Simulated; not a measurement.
# Sr2CuO3: magnetic states

Aim: for Sr2CuO3, compare magnetic states; the runs are relaxing cell and atoms and single point.

Computed with an electronic-structure code (DFT LDA, scalar-relativistic, plane waves, PAW, and further levels as typed in the inputs, unless a step's input says otherwise).

## (1) The system as given

The structure is orthorhombic, space group Immm (No. 71). The conventional cell has a = 3.499 Å, b = 3.914 Å, c = 12.709 Å, α = 90.00°, β = 90.00°, γ = 90.00°. Sr (site symmetry mm2) is surrounded by 7 O at 2.52 to 2.63 Å. Cu (site symmetry mmm) is surrounded by 4 O at 1.96 Å. O (site symmetry mm2) has 1 Cu at 1.96 Å and 5 Sr at 2.52 to 2.63 Å as nearest neighbours. O (site symmetry mmm) has 2 Cu at 1.96 Å and 4 Sr at 2.57 Å as nearest neighbours.

Structure file:

```
Sr Cu O
1.0
     3.49900    0.00000    0.00000
     0.00000    7.82800    0.00000
     1.74950    1.95700    6.35450
Sr Cu O
4 2 6
Cartesian
  1.7495 3.9140 1.8758
  1.7495 7.8280 1.8758
  3.4990 1.9570 4.4787
  3.4990 5.8710 4.4787
  0.0000 1.9570 0.0000
  0.0000 5.8710 0.0000
  1.7495 3.9140 4.3973
  1.7495 7.8280 4.3973
  3.4990 1.9570 1.9572
  3.4990 5.8710 1.9572
  0.0000 0.0000 0.0000
  0.0000 3.9140 0.0000
```

The structure rests on an entry of the Crystallography Open Database; cell or positions may have been set otherwise for this series.

## (2) Relaxing cell and atoms: Sr2CuO3, moments +−

The input, input.yaml:

```yaml
crystal:
  lattice:
    - [3.499, 0.0, 0.0]
    - [0.0, 7.828, 0.0]
    - [1.7495, 1.957, 6.3545]
  atoms:
    - { symbol: Sr, position: [0.3524, 0.4262, 0.2952] }
    - { symbol: Sr, position: [0.3524, 0.9262, 0.2952] }
    - { symbol: Sr, position: [0.6476, 0.0738, 0.7048] }
    - { symbol: Sr, position: [0.6476, 0.5738, 0.7048] }
    - { symbol: Cu, position: [0.0, 0.25, 0.0], spin: 1.0 }
    - { symbol: Cu, position: [0.0, 0.75, 0.0], spin: -1.0 }
    - { symbol: O, position: [0.154, 0.327, 0.692] }
    - { symbol: O, position: [0.154, 0.827, 0.692] }
    - { symbol: O, position: [0.846, 0.173, 0.308] }
    - { symbol: O, position: [0.846, 0.673, 0.308] }
    - { symbol: O, position: [0.0, 0.0, 0.0] }
    - { symbol: O, position: [0.0, 0.5, 0.0] }
magnetization:
  spin_polarized: true
scf:
  occupations: { method: gaussian, width: 0.02 }
output:
  forces: true
  stress: true
  populations: true
  write_density: true
  write_potential: true
  elf: true
  volumetric_format: npy
hamiltonian:
  xc: lda
relax:
  f_tol: 0.01
  cell: { stress_tol: 0.05 }
kpoints:
  mp_grid: { grid: [8, 4, 4] }
```

Started as:

```bash
$ dft run input.yaml --threads 8 --pin off --max-ram 16384MiB --backend cpu --events-out ev --progress --plain --runs-dir out
```

Output:

```text
Warning: crystal.symmetry: narrowed to the stabiliser of the k-point mesh — unitary ops 4 → 2; excluded 2 operations that carry a point of the 8×4×4 mesh (shift [0, 0, 0]) off the mesh (the run samples exactly the mesh kpoints.mp_grid names, as under crystal.symmetry.detect: false, and its converged state has the mesh's symmetry, not the crystal's; ε∞, the Born charges and the force constants of a linear response (`dielectric:` by the response, `phonons.method: dfpt`) are averaged over those of the crystal's operations that the state keeps within a tolerance, where `mesh_tensors`, `unaveraged_element` or `gamma_mean_max_change_ev_ang2` stands beside them; a row that `dielectric.field_direction` solves alone is averaged likewise, with nothing beside; a Γ-centred mesh of equal divisions is mapped onto itself by every operation and keeps the whole group, as does a half-shifted one under kpoints.further_shifts: images)
Warning: RAYON_NUM_THREADS=8 ignored (pool sized by the plan → 8); use --threads N
Engine: dft, aarch64-unknown-linux-gnu
Pseudopotentials: kind: paw
Pseudopotential: Sr, paw, valence charge 10, recommended cutoff 420 eV (normal), Sr.paw
Pseudopotential: Cu, paw, valence charge 19, recommended cutoff 420 eV (normal), Cu.paw
Pseudopotential: O, paw, valence charge 6, recommended cutoff 420 eV (normal), O.paw
Functional definition: SPW92
  exchange = slater_x
  correlation = pw_c
Crystal: 12 atoms, lattice volume = 174.051 Å³
Basis set: ecut = 420 eV, 3407 PW (Γ)
Bands: 70, of which v1, the nominal top of the filled ones, is band 57 counted from 1 (56 counted from 0)
Symmetry: 2 space group operations
k-points: 68 of 128
Non-local potential: Sr, projectors of the file, l = 0: 3, l = 1: 2, l = 2: 2
Non-local potential: Cu, projectors of the file, l = 0: 3, l = 1: 2, l = 2: 3, l = 3: 1
Non-local potential: O, projectors of the file, l = 0: 2, l = 1: 2, l = 2: 1
PAW form: soft (Blöchl's): semilocal exchange-correlation on the pseudo side does not see the compensation charge
PAW frozen core: Sr, regenerated for the run's functional, and the local potential with it (the file was generated under x = pbe(κ = 0.804, μ = 0.2195149727645171), c = pbe(β = 0.06672455060314922))
PAW frozen core: Cu, regenerated for the run's functional, and the local potential with it (the file was generated under x = pbe(κ = 0.804, μ = 0.2195149727645171), c = pbe(β = 0.06672455060314922))
PAW frozen core: O, regenerated for the run's functional, and the local potential with it (the file was generated under x = pbe(κ = 0.804, μ = 0.2195149727645171), c = pbe(β = 0.06672455060314922))
PAW one-centre angular grid: Sr, 110 points (default); XC on 64 Gauss nodes
PAW one-centre angular grid: Cu, 590 points (default); XC on 64 Gauss nodes
PAW one-centre angular grid: O, 110 points (default); XC on 64 Gauss nodes
Initial density: superposition of atomic densities (chi_scale 0.1, normalization cell, long waves kept (reshape's long-wave potential 0.08 eV rms))
Starting moments: Σ|m| = 2 μB on 2 of 12 sites
Initial wavefunctions: pseudopotential atomic-orbital guess
Functional: x = slater, c = lda
SCF iter   1: F=—  HF=-30238.729249 eV  |F-HF|=—  |Δ(HF+E_count)|=         —  Δρ=8.96e-2 (↑8.96e-2 ↓8.96e-2)  dr2=5.16e1  dr2_m=1.18e0  M=0.000 μB ∫|m|=1.031 μB  β_m=0.30  ethr=3.10e-3  ⟨swp⟩=8.4  Hψ=23186  notcnv=0  defer=44
preconditioner: auto → Kerker (q_TF=auto, 2.543 Å⁻¹)  [metal: Δε(μ)=0.016 eV  Ē_g=12.379 eV  σ=0.020 eV  W_gap=0.38  n_scr=50 (ndim 8)  ℏωp=26.7 eV  f_vac=0.000  D(μ)=2.11/eV (n_scr^D=8)]
spin=Collinear: Kerker preconditioning applied to the charge; magnetization (m = ρ↑ − ρ↓) channel mixes plain (no charge-response kernel on spin).
SCF iter   2: F=—  HF=-30234.567615 eV  |F-HF|=—  |Δ(HF+E_count)|=    4.16e0  Δρ=4.15e-2 (↑4.15e-2 ↓4.15e-2)  dr2=7.18e0  dr2_m=1.13e0  M=0.000 μB ∫|m|=0.904 μB  β_m=0.30  ethr=3.10e-3  ⟨swp⟩=3.5  Hψ=11050  notcnv=0  defer=404
[... 28 lines left out ...]
[... 1 line left out ...]
SCF converged after 6 iterations
Magnetization: 0.0000 μB (57.0000 up, 57.0000 down)
Absolute magnetization: 0.7198 μB (∫|ρ↑−ρ↓|, with the PAW one-centre terms)
Spin contamination: 0.2705 ħ² per cell (⟨S²⟩ above its minimum at these occupations)
Per-site moments (μB) at R_I (Å): [(0.0016293745306340476, 1.0105707920355262), (-0.0016293745306340493, 1.010570792035526), (0.0016293745306339995, 1.0105707920355254), (-0.0016293745306340025, 1.0105707920355258), (0.20949114460146673, 0.7873237386982836), (-0.20949114460146673, 0.7873237386982836), (0.03670297495669616, 0.7873237386982836), (-0.036702974956696145, 0.7873237386982836), (0.03670297495669618, 0.7873237386982841), (-0.03670297495669618, 0.787323738698284), (-1.740810686729024e-17, 0.7957745970464923), (6.826513915339918e-18, 0.7957745970464923)]
Free energy (F): -30231.774064 eV
Harris-Foulkes:  -30231.774064 eV  (|F-HF|=5.09e-11)
Internal energy: -30231.774064 eV  (E = F + TS)
E sigma→0 (E₀):  -30231.774064 eV
Fermi energy:    10.824527 eV
--- Per-component energies (eV) ---
  E_band       = -1089.182638
  E_kinetic    = 2639.942675
  E_local      = -15888.932079  (includes V_loc(G=0)·N_el)
  E_nonlocal   = 1907.940450
  E_hartree    = 6490.965088
  E_xc         = -1309.235388
  E_vxc        = -1450.410841  (∫ρ·V_xc dr)
  E_paw        = -14447.527396  (= ΣΔE_a)
  E_vpaw       = -1279.667933  (= ΣTr[D̂ρ^β])
  E_aug_tail   = 0.015380  (compensation charges beyond the density's cutoff)
  E_ewald      = -9627.600186
  E_core_change = 2.657391  (= ΣΔE_core)
  E_smearing   = -0.000000  (= −TS)
  E_closure    = -0.000000  (closes the sum)
  Σ components = -30231.774064   (vs F -30231.774064, Δ=0.00e0)
--- Forces (eV/Å), atoms counted from 1 ---
  atom   1  Sr     0.00000528    -0.00005681    -0.00051017
  atom   2  Sr     0.00000528    -0.00005681    -0.00051017
  atom   3  Sr    -0.00000528     0.00005681     0.00051017
  atom   4  Sr    -0.00000528     0.00005681     0.00051017
  atom   5  Cu     0.00000000     0.00000000     0.00000000
  atom   6  Cu     0.00000000     0.00000000     0.00000000
  atom   7  O     -0.00000759    -0.00007817    -0.00015810
  atom   8  O     -0.00000759    -0.00007817    -0.00015810
  atom   9  O      0.00000759     0.00007817     0.00015810
  atom  10  O      0.00000759     0.00007817     0.00015810
  atom  11  O     -0.00000000     0.00000000     0.00000000
  atom  12  O      0.00000000    -0.00000000    -0.00000000
  max |Σ_I F_I| component: 1.08e-19 eV/Å
--- Stress (GPa, compression-positive) ---
       -0.019096       0.000095       0.000054
        0.000095      -0.009875       0.000022
        0.000054       0.000022      -0.009471
  P = ⅓ Tr σ = -0.0128 GPa (-0.128 kbar)
--- Band table (eV; the first three rows and the last of 136) ---
[... 4 lines left out ...]
--- Relaxed structure (7 steps of the walk, 6 accepted, 2 SCFs on fresh bases) ---
  F+E_penalty+E_count = -30231.77406435 eV   max|allowed force component| = 5.102e-4 eV/Å   (the final SCF, on the basis selected at the relaxed cell)
  cell:  # Å, volume = 164.0868 Å³
    - [3.4437632276088084, -5.188115387053609e-6, 1.024444376321626e-5]
    - [-1.1606906901930739e-5, 7.716602145075762, 0.000353426694794373]
    - [1.7218973169127438, 1.9294348417937803, 6.174771031700209]
  atoms:
    - { symbol: Sr, position: [0.3529391097936218, 0.4264758758319997, 0.29412797660532675] }
    - { symbol: Sr, position: [0.3529391097936218, 0.9264758758319998, 0.29412797660532675] }
    - { symbol: Sr, position: [0.6470608902063781, 0.07352412416800042, 0.7058720233946731] }
    - { symbol: Sr, position: [0.6470608902063781, 0.5735241241680005, 0.7058720233946731] }
    - { symbol: Cu, position: [-8.470329472543003e-22, 0.25, 0.0] }
    - { symbol: Cu, position: [-8.470329472543003e-22, 0.75, 0.0] }
    - { symbol: O, position: [0.15455466089295766, 0.3273271004309487, 0.6908885382614204] }
    - { symbol: O, position: [0.15455466089295766, 0.8273271004309487, 0.6908885382614204] }
    - { symbol: O, position: [0.8454453391070427, 0.17267289956905124, 0.30911146173857973] }
    - { symbol: O, position: [0.8454453391070427, 0.6726728995690512, 0.30911146173857973] }
    - { symbol: O, position: [0.0, 0.0, 0.0] }
    - { symbol: O, position: [0.0, 0.5, 0.0] }
--- Löwdin populations: 12 sites ---
  site symbol       q [e]    m [muB]
     0     Sr      8.3348     0.0014
     1     Sr      8.3348    -0.0014
     2     Sr      8.3348     0.0014
     3     Sr      8.3348    -0.0014
     4     Cu     18.0957     0.1814
     5     Cu     18.0957    -0.1814
     6      O      7.1832     0.0488
     7      O      7.1832    -0.0488
     8      O      7.1832     0.0488
     9      O      7.1832    -0.0488
    10      O      7.1167    -0.0000
    11      O      7.1167    -0.0000
  spilling = 0.013185 (of n_electrons = 114.000000)
```

Run time: 76 s. Hardware: 8 threads of Arm Neoverse V2, shared host; peak memory 1.4 GiB.

Relaxation path:

| step | energy from step 1 (eV/cell) | largest force component (eV/Å) | pressure (GPa) | volume (Å³) |
| --- | --- | --- | --- | --- |
| 1 | 0.0000 | 0.1796 | -6.75 | 174.05 |
| 2 | 0.0054 | 0.8356 | 5.15 | 157.30 |
| 3 | -0.2579 | 0.0832 | -0.67 | 165.06 |
| 4 | -0.2640 | 0.0438 | 0.06 | 164.40 |
| 5 | -0.2652 | 0.0126 | 0.05 | 164.40 |
| 6 | -0.2651 | 0.0012 | 0.00 | 164.45 |
| 7 | -0.2369 | 0.0011 | -0.28 | 164.45 |
| 8 | -0.2387 | 0.0005 | -0.01 | 164.09 |
| 9 | -0.2371 | 0.0005 | -0.01 | 164.09 |

Step 1 is the start. Steps 7, 9 each repeat the geometry before them on a plane-wave basis chosen anew, so the energy can jump there without any move. Step 2 was tried and not accepted.

|  | before | after | change |
| --- | --- | --- | --- |
| a (Å) | 3.499 | 3.444 | -1.6 % |
| b (Å) | 7.828 | 7.717 | -1.4 % |
| c (Å) | 6.875 | 6.694 | -2.6 % |
| α (°) | 73.46 | 73.25 | -0.3 % |
| β (°) | 75.26 | 75.10 | -0.2 % |
| volume (Å³/atom) | 14.50 | 13.67 | -5.7 % |
| shortest distance (Å) | 1.957 | 1.909 | -2.5 % |
| space group (0.01 Å) | Immm | Immm | same |

Site by site:

```
atom  moment in the atom's sphere (μB)  Löwdin electrons
 Sr1                              0.00              8.33
 Sr2                              0.00              8.33
 Sr3                              0.00              8.33
 Sr4                              0.00              8.33
 Cu5                              0.21             18.10
 Cu6                             -0.21             18.10
  O7                              0.04              7.18
  O8                             -0.04              7.18
  O9                              0.04              7.18
 O10                             -0.04              7.18
 O11                              0.00              7.12
 O12                              0.00              7.12
```

The Löwdin counts miss 1.50 of the 114 electrons, which the atomic orbitals do not span, so they are no charges.

Density in a lattice plane of the grid's cell (edges 7.72 and 6.69 Å, at 0.000 of the third edge), which holds Cu and O.

Values in e/Å³, 10 rows by 12 columns:
```
 1.57  0.86  0.37  2.89  1.22  0.36  1.53  0.85  0.34  2.85  1.29  0.36
 0.14  0.15  0.16  0.68  0.85  0.21  0.14  0.15  0.15  0.68  0.84  0.21
 0.16  0.21  0.17  0.86  2.67  0.57  0.16  0.20  0.17  0.87  2.56  0.58
 0.12  0.19  0.14  0.19  0.52  0.31  0.12  0.19  0.14  0.19  0.51  0.30
 0.06  0.08  0.08  0.06  0.08  0.08  0.06  0.08  0.08  0.06  0.08  0.08
 0.12  0.30  0.51  0.19  0.14  0.19  0.12  0.31  0.52  0.19  0.14  0.19
 0.16  0.58  2.56  0.87  0.17  0.20  0.16  0.57  2.67  0.86  0.17  0.21
 0.14  0.21  0.84  0.68  0.15  0.15  0.14  0.21  0.85  0.68  0.16  0.15
 1.57  0.36  1.29  2.85  0.34  0.85  1.53  0.36  1.22  2.89  0.37  0.86
 7.59  1.70  3.60 65.13  2.81  1.68  7.32  1.68  2.81 65.13  3.60  1.70
```
Columns run along the first of these edges and rows up along the second, over one cell in 12 and 10 even steps from the bottom left corner. Atoms in the plane (fractional): Cu at (0.25, 1.00), Cu at (0.75, 1.00), O at (0.00, 0.00), O at (0.50, 1.00).

ELF in the same plane.

Ten even steps from ' ' (0.03) to '@' (0.92):
```
##%%%%--..--++++::..++%%##%%%%--..--++++::..++%%
%%%%##--..........  ::**%%@@##--  ........  ::**
--==--..  ::------::  ..--==::..  ::------::  ..
          ==##%%%%**--            ==##%%%%**--  
  ....    ==%%%%%%%%**..  ....    ==%%%%%%%%**..
  ::--::  ::##@@@@@@##::  ::--::  ::##@@@@@@##::
  ..--::    ==##%%%%**::  ..--::    ==##%%%%**::
              ::====--..              ::====--..
                                                
  ..--====::              ..--====::            
  ::**%%%%##==    ::--..  ::**%%%%##==    ::--..
  ::##@@@@@@##::  ::--::  ::##@@@@@@##::  ::--::
  ..**%%%%%%%%==    ....  ..**%%%%%%%%==    ....
    --**%%%%##==            --**%%%%##==        
--..  ::------::  ..::==--..  ::------::  ..--==
%%**::  ........  --##@@%%**::  ..........--##%%
##%%++..::++++--..--%%%%##%%++..::++++--..--%%%%
::++##::::##@@##..::##**::**##::..##@@##::::##++
```
Columns run along the first of these edges and rows up along the second, over one cell in 24 and 18 even steps from the bottom left corner. Atoms in the plane (fractional): Cu at (0.25, 1.00), Cu at (0.75, 1.00), O at (0.00, 0.00), O at (0.50, 1.00).

Both are smooth fields of the valence electrons: close to the nuclei they are not physical.

Spin density (up less down) in a lattice plane of the grid's cell (edges 7.72 and 6.69 Å, at 0.000 of the third edge), which holds Cu and O.

Ten even steps from ' ' (-0.95 e/Å³) to '@' (0.95 e/Å³):
```
==++++==++++****++++==++++====++====----====++==
==++++======++++======++++====++++++======++++==
==++++========++========++====++++++++==++++++++
++++++====++++++++++++====++==++++============++
++++++====++++++++++++========++++============++
++++++========++++++==========++++++++======++++
++++========++++++++++++====++++++++============
==++++++++++++++++++++++++======================
++++++++++++++++++++++++++======================
++++++++++++++++++++++++========================
==++++++++++++========++++============++++++++==
======++++++========++++++++++======++++++++====
====++++++++++++====++++++++============++++====
====++++++++++++====++==++++============++++====
++========++========++++==++++++++==++++++++====
++++====++++++======++++====++++++====++++++====
++++==++++****++++==++++====++====----====++====
++++====++##@@##++++==++++==++====::  ::==++++==
```
Columns run along the first of these edges and rows up along the second, over one cell in 24 and 18 even steps from the bottom left corner. Atoms in the plane (fractional): Cu at (0.25, 1.00), Cu at (0.75, 1.00), O at (0.00, 0.00), O at (0.50, 1.00).

The highest ELF values outside the cores: 0.86 in the shell around O, 0.6 Å from O; 0.86 beside O, off the lines to its neighbours, 0.6 Å from O.

[end of part 1 of 2]
